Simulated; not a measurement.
# C2HFI2: one molecule under many settings

Aim: run C2HFI2 under a spread of inputs, and see what each costs and gives.

Program: an electronic-structure code, Gaussian basis. Level of theory: the settings change from run to run. These are calculated values, not measurements.

## 1. The geometry

An earlier PBE0-D4 in a triple-zeta def2 set relaxation fixed the geometry. I takes a core potential in def2 sets; no spin-orbit term is included.

SMILES `F/C(I)=C\I`, 6 atoms, charge 0, spin multiplicity 1.

Atoms are counted from 1 here; the program's logs count them from 0.

Bond lengths: F1–C2 1.320 Å, C2–I3 2.075 Å, C2–C4 1.321 Å, C4–I5 2.065 Å, C4–H6 1.078 Å. Angles: F1–C2–I3 113.3°, F1–C2–C4 123.6°, I3–C2–C4 123.1°, C2–C4–I5 122.7°, C2–C4–H6 121.2°, I5–C4–H6 116.1°.

## 2. BCCD(T)/x2c-TZVPPall

Options: a grid of angular degree 23.

The input, in.yaml:

```yaml
crystal:
  periodic: [false, false, false]
  atoms:
    - {symbol: F, position_ang: [-1.113566, -1.322942, 0.110313]}
    - {symbol: C, position_ang: [-0.036180, -0.576173, 0.265387]}
    - {symbol: I, position_ang: [1.412179, -1.461628, 1.459243]}
    - {symbol: C, position_ang: [0.110815, 0.616969, -0.282555]}
    - {symbol: I, position_ang: [-1.339726, 1.485053, -1.468304]}
    - {symbol: H, position_ang: [1.008477, 1.194721, -0.130186]}
basis:
  gaussian: {orbitals: x2c-TZVPPall, final_grid: {core_spheres: 8, valence_spheres: 7, degree: 23}}
hamiltonian: {xc: {name: HF}}
correlation: {method: bccd_t}
```

The run is started by

```sh
dft run in.yaml --threads 2 --pin off --events-out ev --progress --plain --max-ram 32768MiB --backend cuda --devices 0, --max-vram 18GiB
```

The log of the run:

```text
Functional definition: HF
  name "HF"
  cite "Fock, Z. Phys. 61, 126 (1930) doi:10.1007/BF01340294"
  parent pbe
  exchange = exact_x
  correlation = 0
1897 factors; integrals over basis functions are off by at most 8.1e-4 eV
mean field evaluation 1: about -391885.9775 eV, gradient 2.7e1 eV
mean field evaluation 2: about -391886.2251 eV, gradient 2.7e1 eV
mean field evaluation 4: about -391888.0828 eV, gradient 4.1e0 eV
mean field evaluation 8: about -391888.1516 eV, gradient 4.4e-1 eV
mean field evaluation 16: about -391885.9790 eV, gradient 2.7e1 eV
mean field -391888.15296172 eV, -14401.6239900126 hartree, gradient 3.0e-6 eV, S^2 0.000000; 0 other end points of the search recorded, 0 dependent functions left out
39 core orbitals not correlated: weight in the atoms' cores, before any rotation towards them, 1.000 or more for the frozen orbitals, at most 0.000 for the correlated occupied ones
reference -391888.15296172 eV, -14401.6239900126 hartree; 25, 25 occupied and 163, 163 virtual orbitals, 1897 factors
second order -43.03613615 eV of doubles, -0.00000000 eV of singles
cycle   1  -40.32467603 eV  change     2.7e0 eV  update   1.4e-1
cycle   2  -41.28983572 eV  change   -9.7e-1 eV  update   4.5e-2
cycle   3  -41.47036525 eV  change   -1.8e-1 eV  update   2.1e-2
cycle   4  -41.43759889 eV  change    3.3e-2 eV  update   6.9e-3
cycle   5  -41.42471492 eV  change    1.3e-2 eV  update   2.3e-3
cycle   6  -41.42730861 eV  change   -2.6e-3 eV  update   9.6e-4
cycle   7  -41.42783903 eV  change   -5.3e-4 eV  update   2.9e-4
cycle   8  -41.42734403 eV  change    5.0e-4 eV  update   1.3e-4
cycle   9  -41.42725142 eV  change    9.3e-5 eV  update   4.8e-5
cycle  10  -41.42731596 eV  change   -6.5e-5 eV  update   1.9e-5
cycle  11  -41.42726113 eV  change    5.5e-5 eV  update   7.7e-6
perturbative correction -1.34467915 eV, -0.0494160472 hartree
Total energy: -391930.92490200 eV, -14403.1958298259 hartree
Relativity: scalar
```

It took 14 s on 1 × H100 (card shared with other runs) with 2 threads, shared host; peak host memory 0.84 GiB.

## 3. CAM-B3LYP/ANO-RCC-VTZP

Set apart from the defaults: unrestricted orbitals.

in.yaml: that of step 2 with these lines changed.

```diff
@@ -10,4 +10,4 @@
 basis:
-  gaussian: {orbitals: x2c-TZVPPall, final_grid: {core_spheres: 8, valence_spheres: 7, degree: 23}}
-hamiltonian: {xc: {name: HF}}
-correlation: {method: bccd_t}
+  gaussian: {orbitals: ANO-RCC-VTZP}
+magnetization: {spin_polarized: true, initial_magnetization: 0}
+hamiltonian: {xc: {name: CAM-B3LYP}}
```

The run is started by

```sh
dft run in.yaml --threads 2 --pin off --events-out ev --progress --plain --max-ram 32768MiB --backend cpu
```

The log of the run:

```text
Functional definition: CAM-B3LYP
  name "CAM-B3LYP"
  cite "Yanai, Tew & Handy, Chem. Phys. Lett. 393, 51 (2004) doi:10.1016/j.cplett.2004.06.011"
  cite "Iikura, Tsuneda, Yanai & Hirao, J. Chem. Phys. 115, 3540 (2001) doi:10.1063/1.1383587"
  cite "Becke, Phys. Rev. A 38, 3098 (1988) doi:10.1103/PhysRevA.38.3098"
  cite "Lee, Yang & Parr, Phys. Rev. B 37, 785 (1988) doi:10.1103/PhysRevB.37.785"
  cite "Vosko, Wilk & Nusair, Can. J. Phys. 58, 1200 (1980) doi:10.1139/p80-159"
  parameter alpha = 0.19
  parameter beta = 0.46
  parameter omega = 0.33/bohr
  parameter ac = 0.81
  # Exact exchange under (alpha + beta erf(omega r))/r, Becke's under what is left of 1/r.
  exchange = (1 - alpha - beta)*b88_x + beta*b88_x_sr(omega) + alpha*exact_x + beta*exact_x_lr(omega)
  correlation = (1 - ac)*vwn5_c + ac*lyp_c
1781 factors; integrals over basis functions are off by at most 8.9e-4 eV
370 factors; integrals over basis functions are off by at most 6.8e-5 eV
mean field evaluation 1: about -392080.2888 eV, gradient 2.6e1 eV
mean field evaluation 2: about -392079.5948 eV, gradient 2.8e1 eV
mean field evaluation 4: about -392082.9966 eV, gradient 1.4e0 eV
mean field evaluation 8: about -392083.0289 eV, gradient 5.0e-2 eV
mean field evaluation 16: about -392083.0289 eV, gradient 5.1e-5 eV
mean field -392083.02890594 eV, -14408.7855488711 hartree, gradient 5.0e-5 eV, S^2 0.000000; 0 other end points of the search recorded, 0 dependent functions left out
reference -392083.02903877 eV, -14408.7855537525 hartree; 64, 64 occupied and 176, 176 virtual orbitals, 1781 factors
Total energy: -392083.02903877 eV, -14408.7855537525 hartree
Relativity: scalar
```

Run time: 51 s. Hardware: 2 threads, shared host; peak memory 1.8 GiB.

⟨S²⟩ 0.000.

## 4. wB97M-V/def2-mTZVP

Options: unrestricted orbitals, a point charge of 2.00 e beside it, the search for lower states set to off.

in.yaml: that of step 3 with these lines changed.

```diff
@@ -10,4 +10,5 @@
 basis:
-  gaussian: {orbitals: ANO-RCC-VTZP}
+  gaussian: {orbitals: def2-mTZVP, point_charges: [{charge: 2.00, position_ang: [6.110, -0.639, 0.075]}]}
 magnetization: {spin_polarized: true, initial_magnetization: 0}
-hamiltonian: {xc: {name: CAM-B3LYP}}
+hamiltonian: {xc: {name: wB97M-V}}
+scf: {lower_state_search: off}
```

The command is unchanged.

The log of the run:

```text
Functional definition: wB97M-V
  name "wB97M-V"
  cite "Mardirossian & Head-Gordon, J. Chem. Phys. 144, 214110 (2016) doi:10.1063/1.4952647"
  cite "Becke, J. Chem. Phys. 107, 8554 (1997) doi:10.1063/1.475007"
  cite "Vydrov & Van Voorhis, J. Chem. Phys. 133, 244103 (2010) doi:10.1063/1.3521275"
  # Of w^i u^j: cxij and so on, Table III.
  parameter omega = 0.3/bohr
  parameter cx = 0.15
  parameter cx01 = 1.007
  parameter cx10 = 0.259
  parameter css00 = 0.443
  parameter css04 = -1.437
  parameter css10 = -4.535
  parameter css20 = -3.390
  parameter css43 = 4.278
  parameter cos00 = 1.000
  parameter cos10 = 1.358
  parameter cos20 = 2.924
  parameter cos21 = -8.812
  parameter cos60 = -1.390
  parameter cos61 = 9.142
  parameter b = 6.0
  parameter c = 0.01
  gx(w, u) = 1 - cx + cx01*u + cx10*w
  gss(w, u) = css00 + css04*u^4 + css10*w + css20*w^2 + css43*w^4*u^3
  gos(w, u) = cos00 + cos10*w + (cos20 + cos21*u)*w^2 + (cos60 + cos61*u)*w^6
  exchange = spin_sum(e_x_unif_sr(omega)*gx(b97_w, b97_u_x)) + cx*exact_x_sr(omega) + exact_x_lr(omega)
  correlation = spin_sum(e_c_pw_mod_same_spin*gss(b97_w, b97_u_same))
      + integral(e_c_pw_mod_opposite_spin*gos(b97_w_opposite, b97_u_opposite)) + vv10(b, c)
these checks for a lower state are left out or cut short: stability, starts, cluster_reference, orbital_swaps, neighbouring_geometries, increment
1201 factors; integrals over basis functions are off by at most 1.1e-3 eV
280 factors; integrals over basis functions are off by at most 2.2e-5 eV
mean field evaluation 1: about -21000.6896 eV, gradient 2.2e1 eV
mean field evaluation 2: about -21001.1653 eV, gradient 1.9e1 eV
mean field evaluation 4: about -21002.6756 eV, gradient 1.0e0 eV
mean field evaluation 8: about -21002.7814 eV, gradient 1.4e-1 eV
mean field evaluation 16: about -21002.7816 eV, gradient 4.2e-4 eV
mean field -21002.78155925 eV, -771.8379861058 hartree, gradient 6.9e-6 eV, S^2 0.000000; 0 other end points of the search recorded, 0 dependent functions left out
reference -21002.78160170 eV, -771.8379876657 hartree; 36, 36 occupied and 96, 96 virtual orbitals, 1201 factors
Total energy: -21002.78160170 eV, -771.8379876657 hartree
Checks for a lower state left out: stability, starts, cluster_reference, orbital_swaps, neighbouring_geometries, increment
```

It took 10 s on 2 threads, shared host; peak memory 0.43 GiB.

⟨S²⟩ 0.000.

## 5. CCSD(T)/def2-mTZVP

Options: density fitting with def2-universal-jkfit, high accuracy.

in.yaml: that of step 4 with these lines changed.

```diff
@@ -10,5 +10,5 @@
 basis:
-  gaussian: {orbitals: def2-mTZVP, point_charges: [{charge: 2.00, position_ang: [6.110, -0.639, 0.075]}]}
-magnetization: {spin_polarized: true, initial_magnetization: 0}
-hamiltonian: {xc: {name: wB97M-V}}
-scf: {lower_state_search: off}
+  gaussian: {orbitals: def2-mTZVP, fitting: {mean_field: def2-universal-jkfit}}
+hamiltonian: {xc: {name: HF}}
+correlation: {method: ccsd_t}
+accuracy: high
```

The run is started by

```sh
dft run in.yaml --threads 2 --pin off --events-out ev --progress --plain --max-ram 32768MiB --backend cuda --devices 0, --max-vram 18GiB
```

The log of the run:

```text
Functional definition: HF
  name "HF"
  cite "Fock, Z. Phys. 61, 126 (1930) doi:10.1007/BF01340294"
  parent pbe
  exchange = exact_x
  correlation = 0
681 factors; integrals over basis functions are off by at most 1.6e0 eV
mean field evaluation 1: about -20921.1359 eV, gradient 2.6e1 eV
mean field evaluation 2: about -20922.5889 eV, gradient 1.4e1 eV
mean field evaluation 4: about -20923.0136 eV, gradient 9.7e-1 eV
mean field evaluation 8: about -20923.0194 eV, gradient 1.5e-8 eV
mean field -20923.01937309 eV, -768.9067798293 hartree, gradient 1.5e-8 eV, S^2 0.000000; 0 other end points of the search recorded, 0 dependent functions left out; unrestricted orbitals would lower it
mean field evaluation 16: about -20923.0010 eV, gradient 3.0e-1 eV
11 core orbitals not correlated: weight in the atoms' cores, before any rotation towards them, 1.000 or more for the frozen orbitals, at most 0.000 for the correlated occupied ones
reference -20923.01937309 eV, -768.9067798293 hartree; 25, 25 occupied and 96, 96 virtual orbitals, 681 factors
second order -21.02014552 eV of doubles, -0.00000000 eV of singles
cycle   1  -20.84596171 eV  change    1.7e-1 eV  update   1.2e-1
cycle   2  -21.40550313 eV  change   -5.6e-1 eV  update   3.8e-2
cycle   3  -21.54121467 eV  change   -1.4e-1 eV  update   1.9e-2
cycle   4  -21.53512321 eV  change    6.1e-3 eV  update   4.8e-3
cycle   5  -21.53562754 eV  change   -5.0e-4 eV  update   2.0e-3
cycle   6  -21.53674785 eV  change   -1.1e-3 eV  update   5.6e-4
cycle   7  -21.53657521 eV  change    1.7e-4 eV  update   2.0e-4
cycle   8  -21.53648605 eV  change    8.9e-5 eV  update   7.1e-5
cycle   9  -21.53649457 eV  change   -8.5e-6 eV  update   3.1e-5
cycle  10  -21.53649357 eV  change    1.0e-6 eV  update   1.1e-5
cycle  11  -21.53648600 eV  change    7.6e-6 eV  update   4.3e-6
cycle  12  -21.53648932 eV  change   -3.3e-6 eV  update   1.8e-6
cycle  13  -21.53648958 eV  change   -2.6e-7 eV  update   7.5e-7
cycle  14  -21.53649031 eV  change   -7.3e-7 eV  update   3.3e-7
cycle  15  -21.53649057 eV  change   -2.6e-7 eV  update   1.1e-7
cycle  16  -21.53650364 eV  change   -1.3e-5 eV  update   6.0e-7
cycle  17  -21.53650467 eV  change   -1.0e-6 eV  update   2.0e-7
cycle  18  -21.53650540 eV  change   -7.3e-7 eV  update   7.5e-8
cycle  19  -21.53650541 eV  change   -1.5e-8 eV  update   2.8e-8
cycle  20  -21.53650537 eV  change    4.1e-8 eV  update   1.1e-8
cycle  21  -21.53650538 eV  change   -2.7e-9 eV  update   3.5e-9
perturbative correction -0.83692289 eV, -0.0307563490 hartree
Total energy: -20945.39280136 eV, -769.7289881529 hartree
```

Wall time 12 s (1 × H100 (card shared with other runs) with 2 threads, shared host); peak host memory 0.77 GiB.

T1 0.011.

(Continued in part 2 of 2.)

Hardware used for the timed runs behind this: 2 threads (processor not recorded), plus one NVIDIA H100 GPU for 2 of the runs. Some GPUs were shared with other jobs. The program was a development build.
